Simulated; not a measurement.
**CH3Ga (singlet): PBE, r2SCAN, PBE0, B3LYP, wB97M-V, B2PLYP, RPA-PBE over vertical spin and charge gaps, cc-pVTZ**

How well do these functionals follow the top wave-function level for CH3Ga (singlet) over vertical spin and charge gaps?

Program: an electronic-structure code, Gaussian basis. Level of theory: cc-pVTZ, all electrons in the functionals, frozen cores in the correlation of double hybrids and RPA. These are calculated values, not measurements.

The runs, in order: PBE, r2SCAN, PBE0, B3LYP, wB97M-V, B2PLYP, RPA-PBE, at charge 0, singlet; charge 0, triplet; charge 1, doublet.

6 further runs of the same task are left out: 2 for a known fault of the program, 4 set aside as unsound or not needed.

## 1. The system

The geometry is a PBE0/def2-TZVP stationary point (not a proven minimum). No spin-orbit coupling is included. The filled d shell of Ga may be among the frozen orbitals whatever the setting's name suggests; the logs give the count.

5 atoms, charge 0, spin multiplicity 1.

Atoms are counted from 1 here; the program's logs count them from 0.

Bond lengths: C1–Ga2 1.774 Å, C1–H3 1.083 Å, C1–H4 1.083 Å, Ga2–H5 1.531 Å. Angles: Ga2–C1–H3 121.4°, Ga2–C1–H4 121.4°, H3–C1–H4 117.2°, C1–Ga2–H5 180.0°.

No dispersion term is added; wB97M-V holds VV10 nonlocal correlation. B3LYP takes the VWN-RPA correlation.

The geometry shown and the zero of energy belong to the point charge 0, singlet. The yardstick, UCCSD(T), and other wave-function levels (R restricted, U unrestricted, valence and pair active spaces) come from earlier runs.

## 2. PBE, charge 0, singlet

in.yaml reads:

```yaml
crystal:
  periodic: [false, false, false]
  atoms:
    - {symbol: C, position_ang: [0.000000, 0.000000, 1.485416]}
    - {symbol: Ga, position_ang: [0.000000, 0.000000, -0.288840]}
    - {symbol: H, position_ang: [0.000000, 0.924425, 2.049945]}
    - {symbol: H, position_ang: [0.000000, -0.924425, 2.049945]}
    - {symbol: H, position_ang: [0.000000, 0.000000, -1.820112]}
basis:
  gaussian: {orbitals: cc-pVTZ}
magnetization: {spin_polarized: true, initial_magnetization: 0}
hamiltonian: {xc: {name: PBE}}
output: {orbitals: {seedname: orbitals}}
```

Started as:

```bash
> dft run in.yaml --threads 1 --pin off --events-out ev --progress --plain --max-ram 4096MiB --backend cpu
```

The log of the run:

```text
Functional definition: PBE
  name "PBE"
  cite "Perdew, Burke & Ernzerhof, Phys. Rev. Lett. 77, 3865 (1996) doi:10.1103/PhysRevLett.77.3865"
  parent pbe
  parameter kappa = 0.804
  parameter beta = 0.06672455060314922
  exchange = pbe_x(kappa = kappa, mu = beta*pi^2/3)
  correlation = pbe_c(beta = beta)
707 factors; their error is unknown
mean field evaluation 1: about -53436.9396 eV, gradient 5.9e1 eV
mean field evaluation 2: about -53328.9067 eV, gradient 1.1e2 eV
mean field evaluation 4: about -53452.1431 eV, gradient 1.3e1 eV
mean field evaluation 8: about -53453.4300 eV, gradient 8.4e-2 eV
mean field evaluation 16: about -53453.4194 eV, gradient 2.0e-5 eV
mean field -53453.41942471 eV, -1964.3769318292 hartree, gradient 2.0e-5 eV, S^2 0.000000; 0 other end points of the search recorded, 0 dependent functions left out
reference -53453.41945984 eV, -1964.3769331202 hartree; 20, 20 occupied and 95, 95 virtual orbitals, 707 factors
Total energy: -53453.41945984 eV, -1964.3769331202 hartree
```

Run time: 2.2 s. Hardware: 1 thread of AMD EPYC 7R13, shared host.

From the report: ⟨S²⟩ of the determinant 0.000 (pure singlet: 0.00).

## 3. PBE, charge 0, triplet

Edit in.yaml of step 2 so:

```diff
@@ -10,3 +10,3 @@
   gaussian: {orbitals: cc-pVTZ}
-magnetization: {spin_polarized: true, initial_magnetization: 0}
+magnetization: {spin_polarized: true, initial_magnetization: 2}
 hamiltonian: {xc: {name: PBE}}
```

Started as:

```bash
> dft run in.yaml --threads 2 --pin off --events-out ev --progress --plain --max-ram 24576MiB --backend cuda --devices 0, --max-vram 18GiB
```

The log of the run:

```text
Functional definition: PBE
  name "PBE"
  cite "Perdew, Burke & Ernzerhof, Phys. Rev. Lett. 77, 3865 (1996) doi:10.1103/PhysRevLett.77.3865"
  parent pbe
  parameter kappa = 0.804
  parameter beta = 0.06672455060314922
  exchange = pbe_x(kappa = kappa, mu = beta*pi^2/3)
  correlation = pbe_c(beta = beta)
707 factors; their error is unknown
mean field evaluation 1: about -53445.0119 eV, gradient 3.9e1 eV
mean field evaluation 2: about -53429.5514 eV, gradient 5.9e1 eV
mean field evaluation 4: about -53451.3173 eV, gradient 4.2e0 eV
mean field evaluation 8: about -53451.3997 eV, gradient 5.6e-2 eV
mean field evaluation 16: about -53451.3877 eV, gradient 2.7e-5 eV
mean field evaluation 32: about -53450.7411 eV, gradient 5.3e-1 eV
mean field -53451.38766724 eV, -1964.3022661192 hartree, gradient 2.7e-5 eV, S^2 2.005831; 8 other end points of the search recorded, 0 dependent functions left out
reference -53451.38770549 eV, -1964.3022675249 hartree; 21, 19 occupied and 94, 96 virtual orbitals, 707 factors
Total energy: -53451.38770549 eV, -1964.3022675249 hartree
```

It took 12 s on 1 × H100 (card shared with other runs) with 2 threads of AMD EPYC 7R13, shared host; peak host memory 0.77 GiB.

From the report: ⟨S²⟩ of the determinant 2.006 (pure triplet: 2.00).

From charge 0, singlet: +196.0 kJ/mol.

## 4. PBE, charge 1, doublet

Edit in.yaml of step 3 so:

```diff
@@ -10,3 +10,4 @@
   gaussian: {orbitals: cc-pVTZ}
-magnetization: {spin_polarized: true, initial_magnetization: 2}
+total_charge: 1
+magnetization: {spin_polarized: true, initial_magnetization: 1}
 hamiltonian: {xc: {name: PBE}}
```

Same command.

The log of the run:

```text
Functional definition: PBE
  name "PBE"
  cite "Perdew, Burke & Ernzerhof, Phys. Rev. Lett. 77, 3865 (1996) doi:10.1103/PhysRevLett.77.3865"
  parent pbe
  parameter kappa = 0.804
  parameter beta = 0.06672455060314922
  exchange = pbe_x(kappa = kappa, mu = beta*pi^2/3)
  correlation = pbe_c(beta = beta)
707 factors; their error is unknown
mean field evaluation 1: about -53406.6461 eV, gradient 8.1e1 eV
mean field evaluation 2: about -53190.8514 eV, gradient 1.3e2 eV
mean field evaluation 4: about -53439.2052 eV, gradient 2.8e1 eV
mean field evaluation 8: about -53445.7871 eV, gradient 2.6e-1 eV
mean field evaluation 16: about -53445.7763 eV, gradient 5.5e-5 eV
mean field evaluation 32: about -53445.4442 eV, gradient 5.4e0 eV
mean field -53445.77632210 eV, -1964.0960529888 hartree, gradient 7.6e-6 eV, S^2 0.753285; 2 other end points of the search recorded, 0 dependent functions left out
reference -53445.77636231 eV, -1964.0960544665 hartree; 20, 19 occupied and 95, 96 virtual orbitals, 707 factors
Total energy: -53445.77636231 eV, -1964.0960544665 hartree
```

Wall time 9 s (1 × H100 (card shared with other runs) with 2 threads of AMD EPYC 7R13, shared host); peak host memory 0.76 GiB.

From the report: ⟨S²⟩ of the determinant 0.753 (pure doublet: 0.75).

From charge 0, singlet: +737.4 kJ/mol.

## 5. r2SCAN, charge 0, singlet

Edit in.yaml of step 4 so:

```diff
@@ -10,5 +10,4 @@
   gaussian: {orbitals: cc-pVTZ}
-total_charge: 1
-magnetization: {spin_polarized: true, initial_magnetization: 1}
-hamiltonian: {xc: {name: PBE}}
-output: {orbitals: {seedname: orbitals}}
+magnetization: {spin_polarized: true, initial_magnetization: 0}
+hamiltonian: {xc: {name: r2SCAN}}
+output: {forces: true}
```

Started as:

```bash
> dft run in.yaml --threads 1 --pin off --events-out ev --progress --plain --max-ram 4096MiB --backend cpu
```

The log of the run, shortened:

```text
Functional definition: r2SCAN
  name "r2SCAN"
  cite "Furness, Kaplan, Ning, Perdew & Sun, J. Phys. Chem. Lett. 11, 8208 (2020) doi:10.1021/acs.jpclett.0c02405"
  cite "Furness, Kaplan, Ning, Perdew & Sun, J. Phys. Chem. Lett. 11, 9248 (2020) doi:10.1021/acs.jpclett.0c03077"
  parent r2scan
[...]
707 factors; their error is unknown
[...]
mean field -53461.88151651 eV, -1964.6879079669 hartree, gradient 9.0e-6 eV, S^2 0.000000; 1 other end points of the search recorded, 0 dependent functions left out
[...]
reference -53461.88153117 eV, -1964.6879085058 hartree; 20, 20 occupied and 95, 95 virtual orbitals, 707 factors
Total energy: -53461.88153117 eV, -1964.6879085058 hartree
Atom 0 at     0.000000     0.000000     1.485416 Å, force    -0.000000    -0.000000     0.003155 eV/Å
Atom 1 at     0.000000     0.000000    -0.288840 Å, force     0.000000     0.000000    -0.112021 eV/Å
Atom 2 at     0.000000     0.924425     2.049945 Å, force    -0.000000    -0.021865    -0.015017 eV/Å
Atom 3 at     0.000000    -0.924425     2.049945 Å, force    -0.000000     0.021865    -0.015017 eV/Å
Atom 4 at     0.000000     0.000000    -1.820112 Å, force    -0.000000    -0.000000     0.138899 eV/Å
Dipole moment:    -0.000000     0.000000    -0.356102 e Å
```

It took 6 s on 1 thread of AMD EPYC 7R13, shared host.

From the report: ⟨S²⟩ of the determinant 0.000 (pure singlet: 0.00).

## 6. r2SCAN, charge 0, triplet

Edit in.yaml of step 5 so:

```diff
@@ -10,4 +10,3 @@
   gaussian: {orbitals: cc-pVTZ}
-magnetization: {spin_polarized: true, initial_magnetization: 0}
+magnetization: {spin_polarized: true, initial_magnetization: 2}
 hamiltonian: {xc: {name: r2SCAN}}
-output: {forces: true}
```

Started as:

```bash
> dft run in.yaml --threads 2 --pin off --events-out ev --progress --plain --max-ram 24576MiB --backend cuda --devices 0, --max-vram 18GiB
```

The log of the run, shortened:

```text
Functional definition: r2SCAN
  name "r2SCAN"
  cite "Furness, Kaplan, Ning, Perdew & Sun, J. Phys. Chem. Lett. 11, 8208 (2020) doi:10.1021/acs.jpclett.0c02405"
  cite "Furness, Kaplan, Ning, Perdew & Sun, J. Phys. Chem. Lett. 11, 9248 (2020) doi:10.1021/acs.jpclett.0c03077"
  parent r2scan
[...]
707 factors; their error is unknown
[...]
mean field -53460.11997955 eV, -1964.6231726778 hartree, gradient 2.5e-5 eV, S^2 2.012828; 4 other end points of the search recorded, 0 dependent functions left out
reference -53460.11999508 eV, -1964.6231732483 hartree; 21, 19 occupied and 94, 96 virtual orbitals, 707 factors
Total energy: -53460.11999508 eV, -1964.6231732483 hartree
```

It took 8 s on 1 × H100 (card shared with other runs) with 2 threads of AMD EPYC 7R13, shared host; peak host memory 0.79 GiB.

From the report: ⟨S²⟩ of the determinant 2.013 (pure triplet: 2.00).

From charge 0, singlet: +170.0 kJ/mol.

## 7. r2SCAN, charge 1, doublet

Edit in.yaml of step 6 so:

```diff
@@ -10,3 +10,5 @@
   gaussian: {orbitals: cc-pVTZ}
-magnetization: {spin_polarized: true, initial_magnetization: 2}
+total_charge: 1
+magnetization: {spin_polarized: true, initial_magnetization: 1}
 hamiltonian: {xc: {name: r2SCAN}}
+output: {forces: true}
```

The command is unchanged.

The log of the run, shortened:

```text
Functional definition: r2SCAN
  name "r2SCAN"
  cite "Furness, Kaplan, Ning, Perdew & Sun, J. Phys. Chem. Lett. 11, 8208 (2020) doi:10.1021/acs.jpclett.0c02405"
  cite "Furness, Kaplan, Ning, Perdew & Sun, J. Phys. Chem. Lett. 11, 9248 (2020) doi:10.1021/acs.jpclett.0c03077"
  parent r2scan
[...]
707 factors; their error is unknown
[...]
mean field -53454.41784086 eV, -1964.4136229460 hartree, gradient 6.3e-5 eV, S^2 0.755969; 2 other end points of the search recorded, 0 dependent functions left out
[...]
reference -53454.41785562 eV, -1964.4136234884 hartree; 20, 19 occupied and 95, 96 virtual orbitals, 707 factors
Total energy: -53454.41785562 eV, -1964.4136234884 hartree
Atom 0 at     0.000000     0.000000     1.485416 Å, force     0.000000    -0.000000     2.113020 eV/Å
Atom 1 at     0.000000     0.000000    -0.288840 Å, force    -0.000000     0.000000    -2.740948 eV/Å
Atom 2 at     0.000000     0.924425     2.049945 Å, force    -0.000000     0.028631     0.159819 eV/Å
Atom 3 at     0.000000    -0.924425     2.049945 Å, force    -0.000000    -0.028631     0.159819 eV/Å
Atom 4 at     0.000000     0.000000    -1.820112 Å, force    -0.000000    -0.000000     0.308291 eV/Å
Dipole moment:     0.000000     0.000000     0.082031 e Å
```

Wall time 8 s (1 × H100 (card shared with other runs) with 2 threads of AMD EPYC 7R13, shared host); peak host memory 0.79 GiB.

From the report: ⟨S²⟩ of the determinant 0.756 (pure doublet: 0.75).

From charge 0, singlet: +720.1 kJ/mol.

## 8. PBE0, charge 0, singlet

Edit in.yaml of step 7 so:

```diff
@@ -10,5 +10,4 @@
   gaussian: {orbitals: cc-pVTZ}
-total_charge: 1
-magnetization: {spin_polarized: true, initial_magnetization: 1}
-hamiltonian: {xc: {name: r2SCAN}}
-output: {forces: true}
+magnetization: {spin_polarized: true, initial_magnetization: 0}
+hamiltonian: {xc: {name: PBE0}}
+output: {forces: true, orbitals: {seedname: orbitals}}
```

Started as:

```bash
> dft run in.yaml --threads 1 --pin off --events-out ev --progress --plain --max-ram 4096MiB --backend cpu
```

The log of the run, shortened:

```text
Functional definition: PBE0
  name "PBE0"
  cite "Adamo & Barone, J. Chem. Phys. 110, 6158 (1999) doi:10.1063/1.478522"
  cite "Perdew, Burke & Ernzerhof, Phys. Rev. Lett. 77, 3865 (1996) doi:10.1103/PhysRevLett.77.3865"
  parent pbe
[...]
753 factors; their error is unknown
[...]
mean field -53454.57608274 eV, -1964.4194382276 hartree, gradient 2.2e-5 eV, S^2 0.000000; 1 other end points of the search recorded, 0 dependent functions left out
[...]
reference -53454.57610898 eV, -1964.4194391920 hartree; 20, 20 occupied and 95, 95 virtual orbitals, 753 factors
Total energy: -53454.57610898 eV, -1964.4194391920 hartree
Atom 0 at     0.000000     0.000000     1.485416 Å, force     0.000000     0.000000     0.051873 eV/Å
Atom 1 at     0.000000     0.000000    -0.288840 Å, force     0.000000     0.000000    -0.044777 eV/Å
Atom 2 at     0.000000     0.924425     2.049945 Å, force    -0.000000    -0.015846    -0.014517 eV/Å
Atom 3 at     0.000000    -0.924425     2.049945 Å, force    -0.000000     0.015846    -0.014517 eV/Å
Atom 4 at     0.000000     0.000000    -1.820112 Å, force    -0.000000    -0.000000     0.021939 eV/Å
Dipole moment:    -0.000000     0.000000    -0.390402 e Å
```

Wall time 4 s (1 thread of AMD EPYC 7R13, shared host); peak memory 0.25 GiB.

From the report: ⟨S²⟩ of the determinant 0.000 (pure singlet: 0.00).

## 9. PBE0, charge 0, triplet

Edit in.yaml of step 8 so:

```diff
@@ -10,4 +10,4 @@
   gaussian: {orbitals: cc-pVTZ}
-magnetization: {spin_polarized: true, initial_magnetization: 0}
+magnetization: {spin_polarized: true, initial_magnetization: 2}
 hamiltonian: {xc: {name: PBE0}}
-output: {forces: true, orbitals: {seedname: orbitals}}
+output: {orbitals: {seedname: orbitals}}
```

Started as:

```bash
> dft run in.yaml --threads 2 --pin off --events-out ev --progress --plain --max-ram 24576MiB --backend cuda --devices 0, --max-vram 18GiB
```

The log of the run:

```text
Functional definition: PBE0
  name "PBE0"
  cite "Adamo & Barone, J. Chem. Phys. 110, 6158 (1999) doi:10.1063/1.478522"
  cite "Perdew, Burke & Ernzerhof, Phys. Rev. Lett. 77, 3865 (1996) doi:10.1103/PhysRevLett.77.3865"
  parent pbe
  parameter a = 0.25
  parameter kappa = 0.804
  parameter beta = 0.06672455060314922
  exchange = (1 - a)*pbe_x(kappa = kappa, mu = beta*pi^2/3) + a*exact_x
  correlation = pbe_c(beta = beta)
753 factors; their error is unknown
mean field evaluation 1: about -53449.1862 eV, gradient 2.8e1 eV
mean field evaluation 2: about -53446.9912 eV, gradient 3.2e1 eV
mean field evaluation 4: about -53452.5242 eV, gradient 7.6e-1 eV
mean field evaluation 8: about -53452.7244 eV, gradient 2.9e-2 eV
mean field evaluation 16: about -53452.3395 eV, gradient 2.3e0 eV
mean field -53452.72444547 eV, -1964.3513918130 hartree, gradient 2.2e-5 eV, S^2 2.008442; 1 other end points of the search recorded, 0 dependent functions left out
reference -53452.72447424 eV, -1964.3513928704 hartree; 21, 19 occupied and 94, 96 virtual orbitals, 753 factors
Total energy: -53452.72447424 eV, -1964.3513928704 hartree
```

Run time: 6.5 s. Hardware: 1 × H100 (card shared with other runs) with 2 threads of AMD EPYC 7R13, shared host; peak host memory 0.78 GiB.

From the report: ⟨S²⟩ of the determinant 2.008 (pure triplet: 2.00).

From charge 0, singlet: +178.7 kJ/mol.

## 10. PBE0, charge 1, doublet

Edit in.yaml of step 9 so:

```diff
@@ -10,4 +10,5 @@
   gaussian: {orbitals: cc-pVTZ}
-magnetization: {spin_polarized: true, initial_magnetization: 2}
+total_charge: 1
+magnetization: {spin_polarized: true, initial_magnetization: 1}
 hamiltonian: {xc: {name: PBE0}}
-output: {orbitals: {seedname: orbitals}}
+output: {forces: true, orbitals: {seedname: orbitals}}
```

Launched as before.

The log of the run, shortened:

```text
Functional definition: PBE0
  name "PBE0"
  cite "Adamo & Barone, J. Chem. Phys. 110, 6158 (1999) doi:10.1063/1.478522"
  cite "Perdew, Burke & Ernzerhof, Phys. Rev. Lett. 77, 3865 (1996) doi:10.1103/PhysRevLett.77.3865"
  parent pbe
[...]
753 factors; their error is unknown
[...]
mean field -53447.13384908 eV, -1964.1459411853 hartree, gradient 7.0e-5 eV, S^2 0.754008; 2 other end points of the search recorded, 0 dependent functions left out
[...]
reference -53447.13387899 eV, -1964.1459422843 hartree; 20, 19 occupied and 95, 96 virtual orbitals, 753 factors
Total energy: -53447.13387899 eV, -1964.1459422843 hartree
Atom 0 at     0.000000     0.000000     1.485416 Å, force     0.000000     0.000000     2.209218 eV/Å
Atom 1 at     0.000000     0.000000    -0.288840 Å, force     0.000000     0.000000    -2.739213 eV/Å
Atom 2 at     0.000000     0.924425     2.049945 Å, force    -0.000000     0.037354     0.165477 eV/Å
Atom 3 at     0.000000    -0.924425     2.049945 Å, force    -0.000000    -0.037354     0.165477 eV/Å
Atom 4 at     0.000000     0.000000    -1.820112 Å, force    -0.000000    -0.000000     0.199041 eV/Å
Dipole moment:     0.000000     0.000000     0.068352 e Å
```

It took 12 s on 1 × H100 (card shared with other runs) with 2 threads of AMD EPYC 7R13, shared host; peak host memory 0.79 GiB.

From the report: ⟨S²⟩ of the determinant 0.754 (pure doublet: 0.75).

From charge 0, singlet: +718.1 kJ/mol.

## 11. B3LYP, charge 0, singlet

Edit in.yaml of step 10 so:

```diff
@@ -10,5 +10,3 @@
   gaussian: {orbitals: cc-pVTZ}
-total_charge: 1
-magnetization: {spin_polarized: true, initial_magnetization: 1}
-hamiltonian: {xc: {name: PBE0}}
-output: {forces: true, orbitals: {seedname: orbitals}}
+magnetization: {spin_polarized: true, initial_magnetization: 0}
+hamiltonian: {xc: {name: B3LYP}}
```

Started as:

```bash
> dft run in.yaml --threads 1 --pin off --events-out ev --progress --plain --max-ram 4096MiB --backend cpu
```

The log of the run, shortened:

```text
Functional definition: B3LYP
  name "B3LYP"
  cite "Stephens, Devlin, Chabalowski & Frisch, J. Phys. Chem. 98, 11623 (1994) doi:10.1021/j100096a001"
  cite "Becke, Phys. Rev. A 38, 3098 (1988) doi:10.1103/PhysRevA.38.3098"
  cite "Lee, Yang & Parr, Phys. Rev. B 37, 785 (1988) doi:10.1103/PhysRevB.37.785"
  cite "Vosko, Wilk & Nusair, Can. J. Phys. 58, 1200 (1980) doi:10.1139/p80-159"
[...]
736 factors; their error is unknown
[...]
mean field -53464.44115001 eV, -1964.7819727629 hartree, gradient 3.2e-5 eV, S^2 0.000000; 1 other end points of the search recorded, 0 dependent functions left out
reference -53464.44135955 eV, -1964.7819804636 hartree; 20, 20 occupied and 95, 95 virtual orbitals, 736 factors
Total energy: -53464.44135955 eV, -1964.7819804636 hartree
```

It took 3.3 s on 1 thread of AMD EPYC 7R13, shared host; peak memory 0.25 GiB.

From the report: ⟨S²⟩ of the determinant 0.000 (pure singlet: 0.00).

## 12. B3LYP, charge 0, triplet

Edit in.yaml of step 11 so:

```diff
@@ -10,3 +10,3 @@
   gaussian: {orbitals: cc-pVTZ}
-magnetization: {spin_polarized: true, initial_magnetization: 0}
+magnetization: {spin_polarized: true, initial_magnetization: 2}
 hamiltonian: {xc: {name: B3LYP}}
```

Started as:

```bash
> dft run in.yaml --threads 2 --pin off --events-out ev --progress --plain --max-ram 24576MiB --backend cuda --devices 0, --max-vram 18GiB
```

The log of the run, shortened:

```text
Functional definition: B3LYP
  name "B3LYP"
  cite "Stephens, Devlin, Chabalowski & Frisch, J. Phys. Chem. 98, 11623 (1994) doi:10.1021/j100096a001"
  cite "Becke, Phys. Rev. A 38, 3098 (1988) doi:10.1103/PhysRevA.38.3098"
  cite "Lee, Yang & Parr, Phys. Rev. B 37, 785 (1988) doi:10.1103/PhysRevB.37.785"
  cite "Vosko, Wilk & Nusair, Can. J. Phys. 58, 1200 (1980) doi:10.1139/p80-159"
[...]
736 factors; their error is unknown
[...]
mean field -53462.45422312 eV, -1964.7089545467 hartree, gradient 1.3e-5 eV, S^2 2.005762; 3 other end points of the search recorded, 0 dependent functions left out
reference -53462.45443095 eV, -1964.7089621842 hartree; 21, 19 occupied and 94, 96 virtual orbitals, 736 factors
Total energy: -53462.45443095 eV, -1964.7089621842 hartree
```

Run time: 11 s. Hardware: 1 × H100 (card shared with other runs) with 2 threads of AMD EPYC 7R13, shared host; peak host memory 0.79 GiB.

From the report: ⟨S²⟩ of the determinant 2.006 (pure triplet: 2.00).

From charge 0, singlet: +191.7 kJ/mol.

## 13. B3LYP, charge 1, doublet

Edit in.yaml of step 12 so:

```diff
@@ -10,3 +10,4 @@
   gaussian: {orbitals: cc-pVTZ}
-magnetization: {spin_polarized: true, initial_magnetization: 2}
+total_charge: 1
+magnetization: {spin_polarized: true, initial_magnetization: 1}
 hamiltonian: {xc: {name: B3LYP}}
```

Same command.

The log of the run, shortened:

```text
Functional definition: B3LYP
  name "B3LYP"
  cite "Stephens, Devlin, Chabalowski & Frisch, J. Phys. Chem. 98, 11623 (1994) doi:10.1021/j100096a001"
  cite "Becke, Phys. Rev. A 38, 3098 (1988) doi:10.1103/PhysRevA.38.3098"
  cite "Lee, Yang & Parr, Phys. Rev. B 37, 785 (1988) doi:10.1103/PhysRevB.37.785"
  cite "Vosko, Wilk & Nusair, Can. J. Phys. 58, 1200 (1980) doi:10.1139/p80-159"
[...]
736 factors; their error is unknown
[...]
mean field -53456.86050239 eV, -1964.5033891016 hartree, gradient 2.7e-5 eV, S^2 0.753148; 2 other end points of the search recorded, 0 dependent functions left out
reference -53456.86071877 eV, -1964.5033970534 hartree; 20, 19 occupied and 95, 96 virtual orbitals, 736 factors
Total energy: -53456.86071877 eV, -1964.5033970534 hartree
```

Wall time 9.5 s (1 × H100 (card shared with other runs) with 2 threads of AMD EPYC 7R13, shared host); peak host memory 0.78 GiB.

From the report: ⟨S²⟩ of the determinant 0.753 (pure doublet: 0.75).

From charge 0, singlet: +731.4 kJ/mol.

[end of part 1 of 2]
